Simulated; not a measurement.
The system is CdHgSe2.

```
CELL_PARAMETERS angstrom
4.36423 0.00000 0.00000
0.00000 4.36423 0.00000
0.00000 0.00000 6.15924
ATOMIC_POSITIONS crystal
Hg 0.00000 0.00000 0.00000
Cd 0.50000 0.50000 0.50000
Se 0.50000 0.00000 0.74699
Se 0.00000 0.50000 0.25301
```

The cell comes from a database or a generator and needn't be the stable form of this composition.

Base run:

```yaml
Program: an electronic-structure code
Functional: LDA
Potentials_or_basis: built-in PAW
Cutoff: "420 eV (not typed: the program's choice for these potentials)"
k_mesh: 6 × 6 × 5
Occupations: fermi-dirac, width 0.05 eV
Spin: no spin polarisation
```

Its results: band gap on the k mesh none (metal or under the smearing width); pressure -3.2 GPa.

Q: The run is repeated on the same cell with these changes: functional from LDA to r2SCAN; cutoff from 420 eV (not typed: the program's choice for these potentials) to 500 eV (not typed: the program's choice for these potentials). What comes out?

A: Band gap on the k mesh 0.14 eV, direct; pressure -0.2 GPa.

r2SCAN gives the wider gap, since meta-GGAs in the generalised Kohn-Sham scheme recover part of the derivative discontinuity.

Caveats: spin-orbit coupling is left out, which moves the levels of the heavy elements; the PAW data sets come from PBE, with cores solved anew for the run's functional, which leaves a small shift of forces and pressure.

Wall-clock times with 4 atoms in the input: LDA band structure, 45 s; r2SCAN band structure, 56 s. They ran on 2 threads of Arm Neoverse V1. Launch command: `dft run input.yaml --threads 2 --pin off --max-ram 5632MiB --backend cpu --events-out ev --progress --plain --runs-dir out`. The times give a sense of scale, and aren't a controlled comparison. The hosts were shared with other jobs. The program was a development build.
